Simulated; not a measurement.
# Cl⁺ in [Ne] 3s2 3p4: an all-electron calculation

Aim: the levels, the sizes of the orbitals and the parts of the energy of the chlorine ion Cl+.

Program: a radial shooting solver on a logarithmic mesh, Libxc functionals. Level of theory: non-relativistic Kohn-Sham, SCAN, spin-polarised, spherical densities, point nucleus; open shells are filled with parallel spins first. These are calculated values, not measurements, unless marked.

### Step 1. The system

```
element       : chlorine (Z = 17)
charge        : +1
electrons     : 16
configuration : [Ne] 3s2 3p4
```

Outer shells as boxes (Hund's rule):

Cl⁺
```
[Ne] core
3s [↑↓]
3p [↑↓][↑ ][↑ ]
```

### Step 2. The calculation

Settings of this run:

```text
Z 17
configuration [Ne] 3s2 3p4
relativity non-relativistic
functional scan,scan
spin polarised
nucleus point
```

Run with:

```bash
> python run_ks.py task.json out
```

This one command runs every case of the session in turn.

Q: Predict the outcome of this run.

The runs gave:

```
                        quantity                     value
                    total energy        -459.70448 hartree
exchange-correlation share of it                    6.07 %
                            −T/E                    0.9989
          highest occupied level       3p down, -18.118 eV
    most extended occupied level  3p down, <r> = 1.73 bohr
 radius at density 0.001 e/bohr³                 3.55 bohr
    maxima of the radial density                         3
         ionisation energy, NIST          23.814 (exp.) eV
```

**Reading.** 3 principal shells are occupied and 3 maxima appear in the radial density. The ratio −T/E is 0.9989; for a non-relativistic Coulomb system it is 1 up to the kinetic part of correlation. Minus the highest eigenvalue, 18.118 eV, is 76 % of the tabulated ionisation energy (23.814 eV); the potential of a semilocal functional falls off too fast, so its top eigenvalue is too shallow. Open shells are spherical and high-spin; term and fine-structure splittings are not resolved.

**Sources of the measured values.**

NIST reports: ionisation energy of Cl⁺ 23.8136 eV.

Cost: the run behind this took 0.28 s on one thread (processor not recorded).
